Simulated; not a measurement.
**Os: response to strain**

Aim: deform Os (equal xy, yz and zx engineering shear strains of -2 %) and compute stress, forces and field gradients with LAPW, PAW and all-electron datasets made for the crystal.

Computed with an electronic-structure code (DFT PBE, scalar-relativistic, unless a step's input says otherwise).

**1. The starting structure**

It takes space group Fm-3m (No. 225, cubic). Conventional cell: a = 3.890 Å, b = 3.890 Å, c = 3.890 Å, α = 90.00°, β = 90.00°, γ = 90.00°. Around Os (site symmetry m-3m) lie 12 Os at 2.75 Å.

As a file:

```cif
data_structure
_symmetry_space_group_name_H-M 'Fm-3m'
_symmetry_Int_Tables_number 225
_cell_length_a 3.8900
_cell_length_b 3.8900
_cell_length_c 3.8900
_cell_angle_alpha 90.000
_cell_angle_beta 90.000
_cell_angle_gamma 90.000
_cell_volume 58.86
loop_
_atom_site_label
_atom_site_type_symbol
_atom_site_symmetry_multiplicity
_atom_site_Wyckoff_symbol
_atom_site_fract_x
_atom_site_fract_y
_atom_site_fract_z
_atom_site_occupancy
Os1 Os 4 a 0.00000 0.00000 0.00000 1
```

The file gives the conventional cell by its symmetry; the runs use the cell typed in the input.

**2. After the deformation**

Space group Fm-3m before, R-3m after.

**3. LAPW, all electrons**

input.yaml

```yaml
crystal:
  lattice:
    - [-0.0389, 1.92555, 1.92555]
    - [1.92555, -0.0389, 1.92555]
    - [1.92555, 1.92555, -0.0389]
  atoms:
    - { symbol: Os, position: [0.0, 0.0, 0.0] }
kpoints:
  mp_grid: { grid: [14, 14, 14] }
  band_path:
    path:
      - [0.0, 0.0, 0.0]
      - [0.5, 0.5, 0.5]
      - [0.2551801333, 0.5, 0.7448198667]
      - [-0.2551801333, 0.2551801333, 0.5]
      - [0.0, 0.0, 0.5]
      - [0.0, 0.0, 0.0]
      - [-0.3775900666, 0.0, 0.3775900666]
      - [0.0, 0.3775900666, 0.6224099334]
      - [0.0, 0.5, 0.5]
    npoints: 5
scf:
  occupations: { method: fermi_dirac, width: 0.05 }
hamiltonian:
  xc: pbe
  pseudopotentials: { kind: all_electron, lapw: { basis_error: 0.0005 } }
output:
  forces: true
  stress: true
  eigenvalues: true
```

Started as:

```console
$ dft run input.yaml --threads 1 --pin off --max-ram 3072MiB --backend cpu --events-out ev --progress --plain --runs-dir out
```

The program printed, shortened:

```text
LAPW: plane waves up to 8.932 Å⁻¹, error target 5.0e-4 eV per atom; small_component_spin mean_spin; Os in spheres of 1.362 Å, 40 of its electrons in bands, Dirac shells []
[...]
Pseudopotentials: kind: all_electron
Pseudopotential: Os, LAPW, valence charge 40, Koelling and Harmon's equation, gaussian nucleus
Functional definition: PBE
[...]
Crystal: 1 atoms, lattice volume = 14.712 Å³
Basis set: ecut = 303.9797686041364 eV, 169 PW (Γ), exchange–correlation at level 2
Bands: 24, of which v1, the nominal top of the filled ones, is band 20 counted from 1 (19 counted from 0)
Symmetry: 12 space group operations
Space group: R-3m (ITA 166), of the structure as read, at distance tolerance 2.5e-5 Å
k-points: 288 of 2744
[...]
SCF iter   1: F=—  HF=-469425.900419 eV  |F-HF|=—  |Δ(HF+E_count)|=         —  Δρ=2.61e-2  dr2=4.61e-2  ethr=1.14e-4  ⟨swp⟩=3.0  Hψ=44017  notcnv=0
[...]
the basis was enlarged: its passes take 157.1 KiB over the memory plan, 1 of 1 planned eigensolver slots
[...]
SCF iter   6: F=-469425.746512 eV  HF=-469425.746512 eV  |F-HF|=1.36e-8  |Δ(HF+E_count)|=   3.20e-7  Δρ=1.11e-5  dr2=1.45e-8  ethr=7.05e-10  ⟨swp⟩=3.0  Hψ=20625  notcnv=0
[...]
the search or the solves at the SCF's close seem to have found levels that the self-consistency loop had missed (the run counts 1). By its estimate they hold under 1e-12 electrons; where the run keeps them, the occupations were computed again with them
NSCF: frozen V_eff on 41 k-points
SCF converged after 6 iterations
Free energy (F): -469425.746512 eV
[...]
E sigma→0 (E₀):  -469425.741913 eV
Entropy (-TS):   -0.009198 eV (-9.198 meV/atom)
Fermi energy:    30.723921 eV
[...]
--- Forces (eV/Å), atoms counted from 1 ---
  atom   1  Os     0.00000000    -0.00000000    -0.00000000
[...]
--- Stress (GPa, compression-positive) ---
       -8.904549       5.127249       5.127249
        5.127249      -8.904549       5.127249
        5.127249       5.127249      -8.904549
  P = ⅓ Tr σ = -8.9045 GPa (-89.045 kbar)
--- Band table (eV; the first three rows and the last of 288) ---
  k-point 0: bands = ["-236.6459", "-236.6423", "-236.6423", "-236.6278", "-236.6278", "-55.6551", "-16.2141", "-16.1892", "-16.1892", "-16.1888", "-16.1845", "-16.1839", "-16.1839", "-14.6212", "-14.6212", "-14.5636", "20.3639", "27.7869", "27.7869", "28.3115", "30.8230", "30.8230", [...]
[...]
```

It took 22 s on 1 thread of Intel Xeon Platinum 8488C (Sapphire Rapids), shared host; peak memory 0.57 GiB.

This run gives: pressure -8.90 GPa; no gap.

**4. PAW with frozen cores**

input.yaml

```yaml
crystal:
  lattice:
    - [-0.0389, 1.92555, 1.92555]
    - [1.92555, -0.0389, 1.92555]
    - [1.92555, 1.92555, -0.0389]
  atoms:
    - { symbol: Os, position: [0.0, 0.0, 0.0] }
kpoints:
  mp_grid: { grid: [14, 14, 14] }
scf:
  occupations: { method: fermi_dirac, width: 0.05 }
hamiltonian:
  xc: pbe
  pseudopotentials: { kind: paw }
output:
  forces: true
  stress: true
  eigenvalues: true
  efg: { contact_densities: true }
```

Started as:

```console
$ dft run input.yaml --threads 1 --pin off --max-ram 3072MiB --backend cpu --events-out ev --progress --plain --runs-dir out
```

The program printed, shortened:

```text
Os: output.efg is read without spin–orbit coupling, which moves field gradients at and beside such atoms by some per cent and up to a factor of two; PAW files take it under magnetization.noncollinear and magnetization.spin_orbit
[...]
Pseudopotentials: kind: paw
Pseudopotential: Os, paw, valence charge 16, recommended cutoff 420 eV (normal)
[... 1 set-up line as earlier in the session ...]
[...]
Crystal: 1 atoms, lattice volume = 14.712 Å³
Basis set: ecut = 420 eV, 289 PW (Γ), exchange–correlation on 40×40×40 points (8 copies of the dense FFT grid, shifted against one another)
Bands: 12, of which v1, the nominal top of the filled ones, is band 8 counted from 1 (7 counted from 0)
[... 2 set-up lines as earlier in the session ...]
k-points: 288 of 2744
[...]
SCF converged after 6 iterations
Free energy (F): -11384.380251 eV
[...]
E sigma→0 (E₀):  -11384.375652 eV
Entropy (-TS):   -0.009198 eV (-9.198 meV/atom)
Fermi energy:    24.339507 eV
[...]
--- Forces (eV/Å), atoms counted from 1 ---
  atom   1  Os     0.00000000     0.00000000     0.00000000
[...]
--- Stress (GPa, compression-positive) ---
       -8.920654       5.130088       5.130088
        5.130088      -8.920654       5.130088
        5.130088       5.130088      -8.920654
  P = ⅓ Tr σ = -8.9207 GPa (-89.207 kbar)
--- PAW observables at the nuclei: V_zz in 10²¹ V/m², potentials from the cell's mean, atoms counted from 1 ---
  atom   1  Os V_zz =    -4.953064   η = 0.0000   by run symmetry: allowed
            electrostatic potential = -15468.131885 V   contact ρ = 10311543.888457 e/Å³
--- Band table (eV; the first three rows and the last of 288) ---
  k-point 0: bands = ["-62.0326", "-21.0029", "-21.0029", "-20.9456", "13.9728", "21.4008", "21.4008", "21.9253", "24.4378", "24.4378", "37.7686", "42.9311"]
[...]
```

Run time: 2.9 s. Hardware: 1 thread of Intel Xeon Platinum 8488C (Sapphire Rapids), shared host; peak memory 0.42 GiB.

Read from it: pressure -8.92 GPa; no gap; Vzz Os -4.95 (η = 0.00) (10²¹ V/m²).

**5. All-electron PAW on datasets made for the crystal**

input.yaml: that of step 4 with these lines changed.

```diff
@@ -13,3 +13,3 @@
   xc: pbe
-  pseudopotentials: { kind: paw }
+  pseudopotentials: { kind: all_electron, datasets: crystal }
 output:
```

Started as:

```console
$ dft run input.yaml --threads 1 --pin off --max-ram 3072MiB --backend cpu --events-out ev --progress --plain --runs-dir out
```

The program printed, shortened:

```text
[...]
Os: output.efg is read without spin–orbit coupling, which moves field gradients at and beside such atoms by some per cent and up to a factor of two; PAW files take it under magnetization.noncollinear and magnetization.spin_orbit
[...]
[... 1 set-up line as earlier in the session ...]
Pseudopotential: Os, paw, valence charge 30, recommended cutoff 300 eV (normal), Koelling and Harmon's equation, gaussian nucleus
[... 1 set-up line as earlier in the session ...]
[...]
Crystal: 1 atoms, lattice volume = 14.712 Å³
Basis set: ecut = 300 eV, 169 PW (Γ), exchange–correlation on 32×32×32 points (8 copies of the dense FFT grid, shifted against one another)
Bands: 8, of which v1, the nominal top of the filled ones, is band 4 counted from 1 (3 counted from 0)
[... 2 set-up lines as earlier in the session ...]
k-points: 288 of 2744
[...]
Fermi energy:    30.723952 eV
[...]
  The terms above E_closure are by the made datasets' own strengths, without shells solved beside the bands.
--- Forces (eV/Å), atoms counted from 1 ---
  atom   1  Os     0.00000000     0.00000000    -0.00000000
[...]
--- Stress (GPa, compression-positive) ---
       -8.903541       5.126783       5.126783
        5.126783      -8.903541       5.126783
        5.126783       5.126783      -8.903541
  P = ⅓ Tr σ = -8.9035 GPa (-89.035 kbar)
  It holds what live shells' own plane waves past their cutoff add
--- PAW observables at the nuclei: V_zz in 10²¹ V/m², potentials from the cell's mean, atoms counted from 1 ---
  atom   1  Os V_zz =    -4.979468   η = 0.0000   by run symmetry: allowed
            electrostatic potential = -15468.121698 V   contact ρ = 10306055.789613 e/Å³
--- Band table (eV; the first three rows and the last of 288) ---
  k-point 0: bands = ["20.3639", "27.7870", "27.7870", "28.3116", "30.8230", "30.8230", "44.1422"]
[...]
```

Wall time 10 s (1 thread of Intel Xeon Platinum 8488C (Sapphire Rapids), shared host); peak memory 0.54 GiB.

In short: pressure -8.90 GPa; no gap; Vzz Os -4.98 (η = 0.00) (10²¹ V/m²).

**6. Side by side**

Stress (GPa, compression positive):

| method | xx | yy | zz | yz | xz | xy |
| --- | --- | --- | --- | --- | --- | --- |
| LAPW | -8.90 | -8.90 | -8.90 | 5.13 | 5.13 | 5.13 |
| PAW | -8.92 | -8.92 | -8.92 | 5.13 | 5.13 | 5.13 |
| crystal datasets | -8.90 | -8.90 | -8.90 | 5.13 | 5.13 | 5.13 |

| method | pressure (GPa) | Vzz Os (10²¹ V/m²) | SCF cycles, all passes |
| --- | --- | --- | --- |
| LAPW | -8.90 | – | 6 |
| PAW | -8.92 | -4.95 | 6 |
| crystal datasets | -8.90 | -4.98 | 7 |

**7. Outcome**

| quantity | value |
| --- | --- |
| pressure | LAPW -8.90, PAW -8.92, crystal datasets -8.90 GPa |
| largest shear or deviatoric stress (LAPW) | 5.13 GPa |

In words: The largest part of the stress beyond the pressure is 5.13 GPa in size. No run of the undeformed cell stands beside it, so the pressure holds what the given cell had before the change. PAW: stress within 0.02 GPa of LAPW. Crystal datasets: stress within 0.01 GPa of LAPW. Spin-orbit coupling is left out, though the cell holds Os; in elements this heavy it can shift bands and gaps by tenths of an eV.
